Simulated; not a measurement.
# CH₇FSi₂: single points with varied inputs, part 2 of 2

Gaussian basis; the settings change from run to run. The steps go on from the part before.

## (7) B3LYP/6-31G

This run has multiplicity 3, a point charge of -1.00 e beside it, D3(BJ) with three-body dispersion, high accuracy.

in.yaml reads:

```yaml
crystal:
  periodic: [false, false, false]
  atoms:
    - {symbol: C, position_ang: [-0.832088, 1.448663, -0.434663]}
    - {symbol: Si, position_ang: [0.633698, 0.304544, -0.463141]}
    - {symbol: F, position_ang: [1.902417, 1.075643, 0.161306]}
    - {symbol: Si, position_ang: [0.268625, -1.650351, 0.781297]}
    - {symbol: H, position_ang: [-1.097925, 1.728651, 0.586994]}
    - {symbol: H, position_ang: [-1.697977, 0.959996, -0.890221]}
    - {symbol: H, position_ang: [-0.620321, 2.360299, -0.998720]}
    - {symbol: H, position_ang: [0.988229, -0.037897, -1.868436]}
    - {symbol: H, position_ang: [-0.062904, -1.319952, 2.194257]}
    - {symbol: H, position_ang: [1.464223, -2.534543, 0.761148]}
    - {symbol: H, position_ang: [-0.880577, -2.392054, 0.190779]}
basis:
  gaussian: {orbitals: 6-31G, point_charges: [{charge: -1.00, position_ang: [6.729, -0.825, -0.992]}]}
magnetization: {spin_polarized: true, initial_magnetization: 2}
hamiltonian: {xc: {name: B3LYP}, dispersion: d3bjatm}
accuracy: high
output: {forces: true}
```

Command:

```console
$ dft run in.yaml --threads 4 --pin off --events-out ev --progress --plain --max-ram 10444MiB
```

The log of the run (excerpt; [...] marks lines left out):

```text
Functional definition: B3LYP
  name "B3LYP"
  cite "Stephens, Devlin, Chabalowski & Frisch, J. Phys. Chem. 98, 11623 (1994) doi:10.1021/j100096a001"
  cite "Becke, Phys. Rev. A 38, 3098 (1988) doi:10.1103/PhysRevA.38.3098"
  cite "Lee, Yang & Parr, Phys. Rev. B 37, 785 (1988) doi:10.1103/PhysRevB.37.785"
  cite "Vosko, Wilk & Nusair, Can. J. Phys. 58, 1200 (1980) doi:10.1139/p80-159"
[...]
1457 factors; integrals over basis functions are off by at most 6.8e-9 eV
[...]
mean field -19615.58416368 eV, -720.8594220948 hartree, gradient 5.2e-8 eV, S^2 2.001968; 7 other end points of the search recorded, 0 dependent functions left out
[...]
reference -19615.58421016 eV, -720.8594238029 hartree; 26, 24 occupied and 32, 34 virtual orbitals, 1457 factors
Total energy: -19615.98377319 eV, -720.8741074734 hartree
Atom 0 at    -0.832088     1.448663    -0.434663 Å, force    -1.193907     0.278064     0.630873 eV/Å
Atom 1 at     0.633698     0.304544    -0.463141 Å, force    -2.735090    -1.278395    -3.146800 eV/Å
Atom 2 at     1.902417     1.075643     0.161306 Å, force     3.246794     2.046785     1.823942 eV/Å
Atom 3 at     0.268625    -1.650351     0.781297 Å, force     1.015160    -0.461402     0.992223 eV/Å
Atom 4 at    -1.097925     1.728651     0.586994 Å, force    -0.131335     0.208673     0.053957 eV/Å
Atom 5 at    -1.697977     0.959996    -0.890221 Å, force     0.003419     0.082775     0.034103 eV/Å
Atom 6 at    -0.620321     2.360299    -0.998720 Å, force     0.260021     0.181759    -0.032852 eV/Å
Atom 7 at     0.988229    -0.037897    -1.868436 Å, force     0.618296    -0.404781    -0.109771 eV/Å
Atom 8 at    -0.062904    -1.319952     2.194257 Å, force    -0.504143     0.250176     0.369340 eV/Å
Atom 9 at     1.464223    -2.534543     0.761148 Å, force     0.251593    -0.283761    -0.349402 eV/Å
Atom 10 at    -0.880577    -2.392054     0.190779 Å, force    -0.858884    -0.583037    -0.237998 eV/Å
Dipole moment:    -0.340812    -0.120415    -0.135397 e Å
```

It took 9 s on 4 threads of Intel Xeon Platinum 8488C, shared host.

Largest force 4.361 eV/Å, dipole 1.85 D, ⟨S²⟩ 2.002.

## (8) revPBE0/6-31G

Options: atoms shaken by 0.08 Å, D3(BJ) dispersion.

in.yaml reads:

```yaml
crystal:
  periodic: [false, false, false]
  atoms:
    - {symbol: C, position_ang: [-0.760899, 1.535008, -0.296467]}
    - {symbol: Si, position_ang: [0.675725, 0.367574, -0.403183]}
    - {symbol: F, position_ang: [1.945043, 1.091650, 0.190491]}
    - {symbol: Si, position_ang: [0.329014, -1.544576, 0.717416]}
    - {symbol: H, position_ang: [-1.012456, 1.876610, 0.554238]}
    - {symbol: H, position_ang: [-1.602355, 0.797497, -0.874682]}
    - {symbol: H, position_ang: [-0.692228, 2.258663, -0.986393]}
    - {symbol: H, position_ang: [0.924440, -0.160211, -1.861070]}
    - {symbol: H, position_ang: [-0.040541, -1.357382, 2.267951]}
    - {symbol: H, position_ang: [1.415797, -2.572454, 0.696700]}
    - {symbol: H, position_ang: [-1.020151, -2.492884, 0.233467]}
basis:
  gaussian: {orbitals: 6-31G}
hamiltonian: {xc: {name: revPBE0}, dispersion: d3bj}
output: {forces: true}
```

Same command.

The log of the run (excerpt; [...] marks lines left out):

```text
Functional definition: revPBE0
  name "revPBE0"
  cite "Zhang & Yang, Phys. Rev. Lett. 80, 890 (1998) doi:10.1103/PhysRevLett.80.890"
  cite "Adamo & Barone, J. Chem. Phys. 110, 6158 (1999) doi:10.1063/1.478522"
  cite "Perdew, Burke & Ernzerhof, Phys. Rev. Lett. 77, 3865 (1996) doi:10.1103/PhysRevLett.77.3865"
[...]
706 factors; integrals over basis functions are off by at most 2.0e-4 eV
[...]
mean field -19614.61100761 eV, -720.8236592687 hartree, gradient 2.4e-5 eV, S^2 0.000000; 0 other end points of the search recorded, 0 dependent functions left out
[...]
reference -19614.61104294 eV, -720.8236605673 hartree; 25, 25 occupied and 33, 33 virtual orbitals, 706 factors
Total energy: -19615.09794348 eV, -720.8415538321 hartree
Atom 0 at    -0.760899     1.535008    -0.296467 Å, force    -0.850556    -7.212094    -6.663477 eV/Å
Atom 1 at     0.675725     0.367574    -0.403183 Å, force    -3.169104    -1.999997    -2.921700 eV/Å
Atom 2 at     1.945043     1.091650     0.190491 Å, force     4.402711     2.219729     1.702446 eV/Å
Atom 3 at     0.329014    -1.544576     0.717416 Å, force    -2.485226    -2.702637     2.039055 eV/Å
Atom 4 at    -1.012456     1.876610     0.554238 Å, force    -2.228414     2.192906     6.658410 eV/Å
Atom 5 at    -1.602355     0.797497    -0.874682 Å, force     1.542610     1.970076     2.100953 eV/Å
Atom 6 at    -0.692228     2.258663    -0.986393 Å, force     0.580540     3.266385    -2.602573 eV/Å
Atom 7 at     0.924440    -0.160211    -1.861070 Å, force    -0.073227     0.729769     0.722720 eV/Å
Atom 8 at    -0.040541    -1.357382     2.267951 Å, force     0.392861     0.032589    -1.204774 eV/Å
Atom 9 at     1.415797    -2.572454     0.696700 Å, force     0.302070     0.088730    -0.114937 eV/Å
Atom 10 at    -1.020151    -2.492884     0.233467 Å, force     1.585735     1.414542     0.283877 eV/Å
Dipole moment:    -0.315063     0.130055    -0.239307 e Å
```

It took 1.2 s on 4 threads of Intel Xeon Platinum 8488C, shared host.

Largest force 9.856 eV/Å, dipole 2.00 D.

## (9) BHLYP/aug-cc-pVDZ

This run has multiplicity 3, D3(BJ) with three-body dispersion.

in.yaml reads:

```yaml
crystal:
  periodic: [false, false, false]
  atoms:
    - {symbol: C, position_ang: [-0.832088, 1.448663, -0.434663]}
    - {symbol: Si, position_ang: [0.633698, 0.304544, -0.463141]}
    - {symbol: F, position_ang: [1.902417, 1.075643, 0.161306]}
    - {symbol: Si, position_ang: [0.268625, -1.650351, 0.781297]}
    - {symbol: H, position_ang: [-1.097925, 1.728651, 0.586994]}
    - {symbol: H, position_ang: [-1.697977, 0.959996, -0.890221]}
    - {symbol: H, position_ang: [-0.620321, 2.360299, -0.998720]}
    - {symbol: H, position_ang: [0.988229, -0.037897, -1.868436]}
    - {symbol: H, position_ang: [-0.062904, -1.319952, 2.194257]}
    - {symbol: H, position_ang: [1.464223, -2.534543, 0.761148]}
    - {symbol: H, position_ang: [-0.880577, -2.392054, 0.190779]}
basis:
  gaussian: {orbitals: aug-cc-pVDZ}
magnetization: {spin_polarized: true, initial_magnetization: 2}
hamiltonian: {xc: {name: BHLYP}, dispersion: d3bjatm}
output: {forces: true}
```

The command is unchanged.

The log of the run (excerpt; [...] marks lines left out):

```text
Functional definition: BHLYP
  name "BHLYP"
  cite "Becke, J. Chem. Phys. 98, 1372 (1993) doi:10.1063/1.464304"
  cite "Becke, Phys. Rev. A 38, 3098 (1988) doi:10.1103/PhysRevA.38.3098"
  cite "Lee, Yang & Parr, Phys. Rev. B 37, 785 (1988) doi:10.1103/PhysRevB.37.785"
[...]
1590 factors; integrals over basis functions are off by at most 9.9e-4 eV
[...]
mean field -19617.36334394 eV, -720.9248057634 hartree, gradient 2.4e-5 eV, S^2 2.005448; 6 other end points of the search recorded, 0 dependent functions left out
[...]
reference -19617.36362322 eV, -720.9248160265 hartree; 26, 24 occupied and 137, 139 virtual orbitals, 1590 factors
Total energy: -19617.69295059 eV, -720.9369185841 hartree
Atom 0 at    -0.832088     1.448663    -0.434663 Å, force    -0.853742    -0.206651     0.683593 eV/Å
Atom 1 at     0.633698     0.304544    -0.463141 Å, force    -0.621588     0.570729    -1.789307 eV/Å
Atom 2 at     1.902417     1.075643     0.161306 Å, force     1.101948     0.818924     0.415576 eV/Å
Atom 3 at     0.268625    -1.650351     0.781297 Å, force     0.037152    -1.157504     0.799702 eV/Å
Atom 4 at    -1.097925     1.728651     0.586994 Å, force    -0.051722     0.140101    -0.075483 eV/Å
Atom 5 at    -1.697977     0.959996    -0.890221 Å, force     0.132638     0.099805     0.063516 eV/Å
Atom 6 at    -0.620321     2.360299    -0.998720 Å, force     0.324633    -0.021457     0.046968 eV/Å
Atom 7 at     0.988229    -0.037897    -1.868436 Å, force     0.482224    -0.438372     0.258242 eV/Å
Atom 8 at    -0.062904    -1.319952     2.194257 Å, force    -0.268002     0.318665     0.025221 eV/Å
Atom 9 at     1.464223    -2.534543     0.761148 Å, force     0.117731     0.158737    -0.410296 eV/Å
Atom 10 at    -0.880577    -2.392054     0.190779 Å, force    -0.401271    -0.282978    -0.017732 eV/Å
Dipole moment:    -0.462553    -0.099152    -0.042871 e Å
```

It took 12 s on 4 threads of Intel Xeon Platinum 8488C, shared host; peak memory 0.61 GiB.

Largest force 1.978 eV/Å, dipole 2.28 D, ⟨S²⟩ 2.005.

## (10) revPBE0/cc-pVTZ-DK

Options: coordinates scaled by 1.25.

in.yaml reads:

```yaml
crystal:
  periodic: [false, false, false]
  atoms:
    - {symbol: C, position_ang: [-1.040110, 1.810828, -0.543329]}
    - {symbol: Si, position_ang: [0.792122, 0.380680, -0.578927]}
    - {symbol: F, position_ang: [2.378021, 1.344554, 0.201633]}
    - {symbol: Si, position_ang: [0.335781, -2.062939, 0.976622]}
    - {symbol: H, position_ang: [-1.372407, 2.160814, 0.733742]}
    - {symbol: H, position_ang: [-2.122472, 1.199995, -1.112777]}
    - {symbol: H, position_ang: [-0.775401, 2.950374, -1.248400]}
    - {symbol: H, position_ang: [1.235286, -0.047371, -2.335544]}
    - {symbol: H, position_ang: [-0.078630, -1.649940, 2.742822]}
    - {symbol: H, position_ang: [1.830279, -3.168178, 0.951435]}
    - {symbol: H, position_ang: [-1.100721, -2.990067, 0.238473]}
basis:
  gaussian: {orbitals: cc-pVTZ-DK}
hamiltonian: {xc: {name: revPBE0}}
```

Same command.

The log of the run (excerpt; [...] marks lines left out):

```text
Functional definition: revPBE0
  name "revPBE0"
  cite "Zhang & Yang, Phys. Rev. Lett. 80, 890 (1998) doi:10.1103/PhysRevLett.80.890"
  cite "Adamo & Barone, J. Chem. Phys. 110, 6158 (1999) doi:10.1063/1.478522"
  cite "Perdew, Burke & Ernzerhof, Phys. Rev. Lett. 77, 3865 (1996) doi:10.1103/PhysRevLett.77.3865"
[...]
1310 factors; their error is unknown
[...]
mean field -19649.63347733 eV, -722.1107112918 hartree, gradient 4.7e-5 eV, S^2 0.000000; 0 other end points of the search recorded, 0 dependent functions left out
reference -19649.63352561 eV, -722.1107130661 hartree; 25, 25 occupied and 201, 201 virtual orbitals, 1310 factors
Total energy: -19649.63352561 eV, -722.1107130661 hartree
Relativity: scalar
```

Run time: 1.6 s. Hardware: 4 threads of Intel Xeon Platinum 8488C, shared host.

## (11) The runs in one table

```
              level  charge  multiplicity               geometry  functions  energy (eV)   time
B2GP-PLYP/def2-TZVP       0             1                relaxed        178   -19614.992  6.5 s
  B3LYP5/def2-mTZVP       0             1                 shaken        103   -19619.228  2.6 s
 revPBE0/cc-pVTZ-DK       0             1                relaxed        226   -19658.315  1.6 s
    revPBE/def2-SVP       0             1                 shaken         99   -19612.663  0.7 s
  PBE0-DH/6-31++G**      -1             2                relaxed        126   -19611.450   16 s
        B3LYP/6-31G       0             3  relaxed, point charge         58   -19615.984    9 s
      revPBE0/6-31G       0             1                 shaken         58   -19615.098  1.2 s
  BHLYP/aug-cc-pVDZ       0             3                relaxed        163   -19617.693   12 s
 revPBE0/cc-pVTZ-DK       0             1                 scaled        226   -19649.634  1.6 s
```

## (12) Results

What follows sums up all 2 parts.

| quantity | value |
| --- | --- |
| runs | 9 |
| quickest | revPBE/def2-SVP, 0.7 s |
| slowest | PBE0-DH/6-31++G**, 16 s |
| spread of total energies, same state and geometry | 43.3 eV |

What this shows: PBE0-DH/6-31++G** took 22 times as long as revPBE/def2-SVP. The jobs differ in tasks and options as well as level. The totals spread over 43 eV; they can't be compared across methods or bases. Some of these runs are scalar-relativistic and others not, which shifts the totals of all-electron atoms past neon by eV; core potentials, where a basis has them, take the core out of the total altogether. At the PBE0-D4/def2-TZVP geometry and in the same state, runs without warnings or point charges leave forces up to 0.20 eV/Å (B2GP-PLYP/def2-TZVP), against 9.9 eV/Å where the atoms were moved.
